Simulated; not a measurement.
# AlCo3: convergence and cost, part 2 of 4

This session on AlCo3 sets out to sweep the smearing width on a coarse mesh.

DFT r2SCAN, scalar-relativistic, plane waves, PAW.

### 4 Smearing width on a coarse mesh: Gaussian 0.05 eV

File input.yaml:

```yaml
crystal:
  lattice:
    - [3.574948, 0.0, 0.0]
    - [0.0, 3.574948, 0.0]
    - [0.0, 0.0, 3.574948]
  atoms:
    - { symbol: Al, position: [0.0, 0.0, 0.0] }
    - { symbol: Co, position: [0.5, 0.5, 0.0], spin: 1.76 }
    - { symbol: Co, position: [0.5, 0.0, 0.5], spin: 1.76 }
    - { symbol: Co, position: [0.0, 0.5, 0.5], spin: 1.76 }
basis:
  ecutwfc: 500
kpoints:
  mp_grid: { grid: [6, 6, 6] }
hamiltonian:
  xc: r2scan
scf:
  occupations: { method: gaussian, width: 0.05 }
output:
  forces: true
  stress: true
  eigenvalues: true
  populations: true
magnetization:
  spin_polarized: true
```

On the command line:

```bash
$ dft run input.yaml --threads 1 --pin off --max-ram 2560MiB --backend cpu --events-out ev --progress --plain --runs-dir out
```

Log:

```text
Warning: RAYON_NUM_THREADS=1 ignored (pool sized by the plan → 1); use --threads N
Engine: dft, x86_64-unknown-linux-gnu
Pseudopotentials: kind: paw
Pseudopotential: Al, paw, valence charge 3, recommended cutoff 500 eV (meta_gga), Al.paw
Pseudopotential: Co, paw, valence charge 17, recommended cutoff 500 eV (meta_gga), Co.paw
Functional definition: r2SCAN
  parameter k0 = 0.174
  parameter k1 = 0.065
  parameter a1 = 4.9479
  exchange = r2scan_x(k0 = k0, k1 = k1, a1 = a1)
  correlation = r2scan_c
Crystal: 4 atoms, lattice volume = 45.689 Å³
Basis set: ecut = 500 eV, 1189 PW (Γ), exchange–correlation on 108×108×108 points (64 copies of the dense FFT grid, shifted against one another)
Bands: 36, of which v1, the nominal top of the filled ones, is band 27 counted from 1 (26 counted from 0)
Symmetry: 48 space group operations
Space group: Pm-3m (ITA 221), of the structure as read, at distance tolerance 3.6e-5 Å
Magnetic group: BNS 221.92 (UNI 1594), of the structure as read, at distance tolerance 3.6e-5 Å
k-points: 20 of 216
Non-local potential: Al, projectors of the file, l = 0: 2, l = 1: 2, l = 2: 1
Non-local potential: Co, projectors of the file, l = 0: 3, l = 1: 2, l = 2: 3, l = 3: 1
PAW form: soft (Blöchl's): semilocal exchange-correlation on the pseudo side does not see the compensation charge
PAW frozen core: Al, regenerated for the run's functional (the file was generated under x = pbe(κ = 0.804, μ = 0.2195149727645171), c = pbe(β = 0.06672455060314922))
PAW frozen core: Co, regenerated for the run's functional (the file was generated under x = pbe(κ = 0.804, μ = 0.2195149727645171), c = pbe(β = 0.06672455060314922))
PAW one-centre angular grid: Al, 302 points (default); XC on 160 Gauss nodes
PAW one-centre angular grid: Co, 590 points (default); XC on 160 Gauss nodes
Initial density: superposition of atomic densities (chi_scale 0.1, normalization cell)
Starting moments: Σ|m| = 5.28 μB on 3 of 4 sites
Initial wavefunctions: pseudopotential atomic-orbital guess
Functional: x = r2scan, c = r2scan; τ floored in thin density (d = 2e-4 eV/Å³)
SCF iter   1: F=—  HF=-15933.535335 eV  |F-HF|=—  |Δ(HF+E_count)|=         —  Δρ=7.56e-2 (↑2.25e-2 ↓7.56e-2)  dr2=2.52e0  dr2_τ=2.84e-2  dr2_m=3.47e-1  M=4.960 μB ∫|m|=5.417 μB  β_m=1.00  ethr=3.10e-3  ⟨swp⟩=6.5  Hψ=5522  notcnv=0  defer=1
Mixer restart at iter 1: flushing history
preconditioner: auto → Kerker (q_TF=auto, 2.805 Å⁻¹)  [metal: Δε(μ)=0.006 eV  Ē_g=8.013 eV  σ=0.050 eV  W_gap=0.06  n_scr=18 (ndim 8)  ℏωp=30.1 eV  f_vac=0.000  D(μ)=8.74/eV (n_scr^D=170)]
spin=Collinear: Kerker preconditioning applied to the charge; magnetization (m = ρ↑ − ρ↓) channel mixes plain (no charge-response kernel on spin).
SCF iter   2: F=—  HF=-15933.082285 eV  |F-HF|=—  |Δ(HF+E_count)|=   4.53e-1  Δρ=1.80e-2 (↑1.22e-2 ↓1.80e-2)  dr2=2.31e-1  dr2_τ=1.86e-2  dr2_m=4.50e-2  M=4.934 μB ∫|m|=5.656 μB  β_m=1.00  ethr=3.10e-3  ⟨swp⟩=2.5  Hψ=2537  notcnv=0  defer=106  κ⁻¹=1.0e0(r=1)
SCF iter   3: F=—  HF=-15934.221704 eV  |F-HF|=—  |Δ(HF+E_count)|=         —  Δρ=6.68e-2 (↑3.01e-2 ↓6.68e-2)  dr2=5.88e-1  dr2_τ=1.09e-2  dr2_m=8.79e-1  M=5.942 μB ∫|m|=6.693 μB  β_m=1.00  ethr=4.27e-4  ⟨swp⟩=2.4  Hψ=1982  notcnv=0  defer=106
Mixer restart at iter 3: flushing history
SCF iter   4: F=—  HF=-15935.321478 eV  |F-HF|=—  |Δ(HF+E_count)|=    1.10e0  Δρ=9.27e-2 (↑2.57e-2 ↓9.27e-2)  dr2=3.76e0  dr2_τ=1.52e-2  dr2_m=5.49e-1  M=4.967 μB ∫|m|=5.835 μB  β_m=1.00  ethr=9.26e-5  ⟨swp⟩=3.0  Hψ=3370  notcnv=0  defer=106
SCF iter   5: F=—  HF=-15935.210009 eV  |F-HF|=—  |Δ(HF+E_count)|=   1.11e-1  Δρ=2.34e-2 (↑1.75e-2 ↓2.34e-2)  dr2=7.18e-1  dr2_τ=2.71e-2  dr2_m=4.29e-3  M=4.959 μB ∫|m|=5.775 μB  β_m=1.00  ethr=9.26e-5  ⟨swp⟩=3.1  Hψ=3686  notcnv=0  defer=104  κ⁻¹=1.0e0(r=1)
SCF iter   6: F=—  HF=-15935.332477 eV  |F-HF|=—  |Δ(HF+E_count)|=   1.22e-1  Δρ=1.02e-2 (↑7.18e-3 ↓1.02e-2)  dr2=2.08e-1  dr2_τ=3.91e-4  dr2_m=2.19e-3  M=4.904 μB ∫|m|=5.713 μB  β_m=1.00  ethr=9.26e-5  ⟨swp⟩=3.0  Hψ=3047  notcnv=0  defer=104  κ⁻¹=4.1e-2(r=2)
SCF iter   7: F=—  HF=-15937.083474 eV  |F-HF|=—  |Δ(HF+E_count)|=         —  Δρ=5.57e-2 (↑6.99e-3 ↓5.57e-2)  dr2=2.41e-1  dr2_τ=1.47e-2  dr2_m=3.43e-1  M=4.853 μB ∫|m|=5.518 μB  β_m=1.00  ethr=9.26e-5  ⟨swp⟩=2.1  Hψ=2469  notcnv=0  defer=104
Mixer restart at iter 7: flushing history
SCF iter   8: F=—  HF=-15935.693473 eV  |F-HF|=—  |Δ(HF+E_count)|=    1.39e0  Δρ=1.02e-2 (↑3.17e-3 ↓1.02e-2)  dr2=6.03e-2  dr2_τ=3.04e-4  dr2_m=8.06e-3  M=4.809 μB ∫|m|=5.427 μB  β_m=1.00  ethr=9.26e-5  ⟨swp⟩=2.6  Hψ=3076  notcnv=0  defer=104
SCF iter   9: F=—  HF=-15935.696627 eV  |F-HF|=—  |Δ(HF+E_count)|=   3.15e-3  Δρ=4.03e-3 (↑3.25e-3 ↓4.03e-3)  dr2=1.69e-2  dr2_τ=2.23e-4  dr2_m=8.45e-4  M=4.811 μB ∫|m|=5.398 μB  β_m=1.00  ethr=9.26e-5  ⟨swp⟩=2.3  Hψ=2555  notcnv=0  defer=103  κ⁻¹=1.0e0(r=1)
SCF iter  10: F=—  HF=-15935.699884 eV  |F-HF|=—  |Δ(HF+E_count)|=   3.26e-3  Δρ=2.75e-3 (↑2.75e-3 ↓2.60e-3)  dr2=7.42e-3  dr2_τ=1.55e-4  dr2_m=8.65e-5  M=4.811 μB ∫|m|=5.376 μB  β_m=1.00  ethr=3.13e-5  ⟨swp⟩=2.0  Hψ=2123  notcnv=0  defer=103  κ⁻¹=3.3e-2(r=2)
SCF iter  11: F=—  HF=-15935.703150 eV  |F-HF|=—  |Δ(HF+E_count)|=   3.27e-3  Δρ=1.45e-3 (↑1.31e-3 ↓1.45e-3)  dr2=2.02e-3  dr2_τ=3.04e-5  dr2_m=6.79e-6  M=4.811 μB ∫|m|=5.356 μB  β_m=1.00  ethr=1.37e-5  ⟨swp⟩=2.0  Hψ=2265  notcnv=0  defer=103  κ⁻¹=1.5e-2(r=3)
SCF iter  12: F=—  HF=-15935.704397 eV  |F-HF|=—  |Δ(HF+E_count)|=   1.25e-3  Δρ=8.21e-4 (↑6.03e-4 ↓8.21e-4)  dr2=4.48e-4  dr2_τ=6.25e-6  dr2_m=2.93e-5  M=4.816 μB ∫|m|=5.350 μB  β_m=1.00  ethr=3.74e-6  ⟨swp⟩=2.1  Hψ=2754  notcnv=0  defer=103  κ⁻¹=5.9e-4(r=4)
SCF iter  13: F=—  HF=-15935.704419 eV  |F-HF|=—  |Δ(HF+E_count)|=   2.21e-5  Δρ=3.91e-4 (↑3.63e-4 ↓3.91e-4)  dr2=7.78e-5  dr2_τ=1.73e-6  dr2_m=2.27e-5  M=4.826 μB ∫|m|=5.359 μB  β_m=1.00  ethr=8.29e-7  ⟨swp⟩=2.0  Hψ=2052  notcnv=0  defer=103  κ⁻¹=4.6e-4(r=5)
SCF iter  14: F=—  HF=-15935.704512 eV  |F-HF|=—  |Δ(HF+E_count)|=   9.23e-5  Δρ=3.82e-4 (↑1.91e-4 ↓3.82e-4)  dr2=3.69e-5  dr2_τ=9.58e-7  dr2_m=1.21e-5  M=4.831 μB ∫|m|=5.361 μB  β_m=1.00  ethr=1.44e-7  ⟨swp⟩=2.0  Hψ=2081  notcnv=0  defer=103  κ⁻¹=2.2e-4(r=6)
SCF iter  15: F=—  HF=-15935.704584 eV  |F-HF|=—  |Δ(HF+E_count)|=   7.20e-5  Δρ=2.48e-4 (↑2.48e-4 ↓1.82e-4)  dr2=3.60e-5  dr2_τ=5.01e-7  dr2_m=1.38e-6  M=4.833 μB ∫|m|=5.358 μB  β_m=1.00  ethr=6.83e-8  ⟨swp⟩=2.0  Hψ=2523  notcnv=0  defer=103  κ⁻¹=9.9e-6(r=7)
SCF iter  16: F=—  HF=-15935.704587 eV  |F-HF|=—  |Δ(HF+E_count)|=   3.65e-6  Δρ=1.07e-4 (↑1.07e-4 ↓5.54e-5)  dr2=4.80e-6  dr2_τ=8.30e-8  dr2_m=1.01e-6  M=4.834 μB ∫|m|=5.358 μB  β_m=1.00  ethr=6.67e-8  ⟨swp⟩=2.2  Hψ=2068  notcnv=0  defer=103  κ⁻¹=4.3e-6(r=8)
SCF iter  17: F=—  HF=-15935.704587 eV  |F-HF|=—  |Δ(HF+E_count)|=   4.40e-7  Δρ=3.23e-5 (↑3.23e-5 ↓3.21e-5)  dr2=8.50e-7  dr2_τ=2.44e-8  dr2_m=2.32e-8  M=4.835 μB ∫|m|=5.359 μB  β_m=1.00  ethr=8.89e-9  ⟨swp⟩=2.0  Hψ=2517  notcnv=0  defer=103  κ⁻¹=1.8e-5(r=8)
SCF iter  18: F=—  HF=-15935.704588 eV  |F-HF|=—  |Δ(HF+E_count)|=   1.08e-6  Δρ=4.51e-5 (↑1.89e-5 ↓4.51e-5)  dr2=7.54e-7  dr2_τ=9.07e-9  dr2_m=1.34e-7  M=4.835 μB ∫|m|=5.360 μB  β_m=1.00  ethr=1.57e-9  ⟨swp⟩=2.0  Hψ=2046  notcnv=0  defer=103  κ⁻¹=2.1e-5(r=8)
SCF iter  19: F=—  HF=-15935.704589 eV  |F-HF|=—  |Δ(HF+E_count)|=   8.43e-7  Δρ=3.45e-5 (↑1.28e-5 ↓3.45e-5)  dr2=4.56e-7  dr2_τ=7.20e-9  dr2_m=7.85e-8  M=4.836 μB ∫|m|=5.360 μB  β_m=1.00  ethr=1.40e-9  ⟨swp⟩=2.2  Hψ=2165  notcnv=0  defer=103  κ⁻¹=1.3e-5(r=8)
SCF iter  20: F=—  HF=-15935.704589 eV  |F-HF|=—  |Δ(HF+E_count)|=   2.94e-7  Δρ=2.20e-5 (↑8.09e-6 ↓2.20e-5)  dr2=2.38e-7  dr2_τ=1.17e-9  dr2_m=2.54e-8  M=4.837 μB ∫|m|=5.361 μB  β_m=1.00  ethr=8.44e-10  ⟨swp⟩=2.0  Hψ=2009  notcnv=0  defer=103  κ⁻¹=3.1e-5(r=8)
SCF iter  21: F=—  HF=-15935.704589 eV  |F-HF|=—  |Δ(HF+E_count)|=   9.04e-8  Δρ=7.54e-6 (↑4.62e-6 ↓7.54e-6)  dr2=3.53e-8  dr2_τ=3.52e-10  dr2_m=1.74e-9  M=4.838 μB ∫|m|=5.361 μB  β_m=1.00  ethr=4.41e-10  ⟨swp⟩=2.4  Hψ=2192  notcnv=0  defer=103  κ⁻¹=3.4e-5(r=8)
SCF iter  22: F=-15935.704589 eV  HF=-15935.704589 eV  |F-HF|=1.14e-9  |Δ(HF+E_count)|=   1.46e-9  Δρ=4.88e-6 (↑3.66e-6 ↓4.88e-6)  dr2=1.48e-8  dr2_τ=1.73e-10  dr2_m=3.69e-10  M=4.838 μB ∫|m|=5.361 μB  ethr=6.54e-11  ⟨swp⟩=7.3  Hψ=6102  notcnv=0
SCF 1 converged in 22 iterations: F = -15935.704589 eV  dr2 = 1.48e-8
this state was not tested for a lower state beside it, because the mixer in use, unlike msr1, does not test its closes by its own steps (another_mixer; see scf.mixing.algorithm and scf.lower_state_search)
SCF converged after 22 iterations
Magnetization: 4.8376 μB (29.4188 up, 24.5812 down)
Absolute magnetization: 5.3613 μB (∫|ρ↑−ρ↓|, with the PAW one-centre terms)
Spin contamination: 0.1542 ħ² per cell (⟨S²⟩ above its minimum at these occupations)
Per-site moments (μB) at R_I (Å): [(-0.05367640733745292, 1.0427463639405803), (1.6928764528437152, 1.0427463639405803), (1.6928764528437141, 1.0427463639405803), (1.6928764528437132, 1.0427463639405803)]
Free energy (F): -15935.704589 eV
Harris-Foulkes:  -15935.704589 eV  (|F-HF|=1.14e-9)
Internal energy: -15935.699585 eV  (E = F + TS)
E sigma→0 (E₀):  -15935.702087 eV
Entropy (-TS):   -0.005004 eV (-1.251 meV/atom)
Fermi energy:    16.366387 eV
--- Per-component energies (eV) ---
  E_band       = -898.860702
  E_kinetic    = 1388.125357
  E_local      = -10035.771635  (includes V_loc(G=0)·N_el)
  E_nonlocal   = 1385.388401
  E_hartree    = 4286.525684
  E_xc         = -510.591464
  E_vxc        = -722.578755  (∫ρ·V_xc dr)
  E_paw        = -5049.489772  (= ΣΔE_a)
  E_vpaw       = -1532.746385  (= ΣTr[D̂ρ^β])
  E_aug_tail   = 0.000114  (compensation charges beyond the density's cutoff)
  E_vtau       = 45.685853  (kinetic-family band-sum trace: ∫τ·v_τ [+ j·A + Jᵃ·Aᵃ] dr)
  E_ewald      = -7398.940542
  E_core_change = -0.945727  (= ΣΔE_core)
  E_smearing   = -0.005004  (= −TS)
  E_closure    = -0.000000  (closes the sum)
  Σ components = -15935.704589   (vs F -15935.704589, Δ=0.00e0)
--- Forces (eV/Å), atoms counted from 1 ---
  atom   1  Al    -0.00000000     0.00000000     0.00000000
  atom   2  Co     0.00000000     0.00000000    -0.00000000
  atom   3  Co     0.00000000    -0.00000000     0.00000000
  atom   4  Co     0.00000000     0.00000000    -0.00000000
  max |Σ_I F_I| component: 4.95e-28 eV/Å
--- Stress (GPa, compression-positive) ---
        3.078223       0.000000       0.000000
        0.000000       3.078223       0.000000
       -0.000000       0.000000       3.078223
  P = ⅓ Tr σ = 3.0782 GPa (30.782 kbar)
--- Band table (eV; the first three rows and the last of 40) ---
  k-point 0 ↑: bands = ["-83.8113", "-83.7685", "-83.7685", "-45.9156", "-45.9156", "-45.9156", "-45.4514", "-45.4514", "-45.4514", "-45.4415", "-45.4415", "-45.4415", "5.4741", "10.0621", "11.1666", "11.1666", "11.8342", "11.8342", "11.8342", "13.7625", "13.7625", "14.0692", "14.0692", "14.0692", "14.5520", "15.3649", "15.3649", "15.3649", "16.6483", "16.6483", "16.6483", "22.5502", "22.5502", "23.2024", "28.4090", "28.4090"]
  k-point 1 ↑: bands = ["-83.8087", "-83.7710", "-83.7685", "-45.9133", "-45.9133", "-45.9116", "-45.4566", "-45.4520", "-45.4520", "-45.4432", "-45.4432", "-45.4420", "5.8268", "10.1980", "11.0307", "11.3769", "11.9096", "11.9096", "11.9129", "13.6157", "13.7602", "13.8725", "13.8725", "13.9803", "14.4257", "14.8350", "14.8350", "15.2707", "15.3653", "17.6244", "17.6244", "22.5249", "23.0379", "24.7812", "26.8247", "26.8247"]
  k-point 2 ↑: bands = ["-83.8022", "-83.7775", "-83.7685", "-45.9086", "-45.9086", "-45.9035", "-45.4673", "-45.4542", "-45.4542", "-45.4457", "-45.4457", "-45.4430", "6.8415", "10.0147", "10.7804", "11.9024", "12.0953", "12.1055", "12.1055", "13.2556", "13.4338", "13.4338", "13.6407", "13.7070", "13.7774", "14.1193", "14.3520", "14.3520", "15.3660", "19.3960", "19.3960", "22.4621", "23.4741", "24.0712", "24.0712", "25.5751"]
  k-point 19 ↓: bands = ["-81.0370", "-81.0370", "-81.0370", "-43.0546", "-43.0405", "-43.0405", "-43.0405", "-42.8600", "-42.8600", "-42.8600", "-42.7865", "-42.7865", "10.0412", "12.0742", "12.0742", "12.0742", "13.4650", "13.4650", "13.4650", "15.1674", "15.1709", "15.1709", "15.1709", "15.7019", "15.7019", "16.8453", "16.8453", "16.8453", "17.6842", "17.6842", "17.6842", "20.3068", "21.1879", "21.1879", "21.1879", "34.6730"]
--- Löwdin populations: 4 sites ---
  site symbol       q [e]    m [muB]
     0     Al      3.7697    -0.1057
     1     Co     16.5403     1.6879
     2     Co     16.5403     1.6879
     3     Co     16.5403     1.6879
  spilling = 0.011286 (of n_electrons = 54.000000)
```

It took 50 s on 1 thread of Intel Xeon at 2.50GHz (Skylake/Cascade Lake), shared host; peak memory 0.48 GiB.

Result: -3983.9255 eV/atom at zero smearing, pressure 3.08 GPa and no gap on the mesh. Site moments in spheres: Al -0.05, Co +1.69 (×3) μB; cell moment 4.84 μB. The log warns that the state wasn't tested for a lower one.

(Continued in part 3 of 4.)
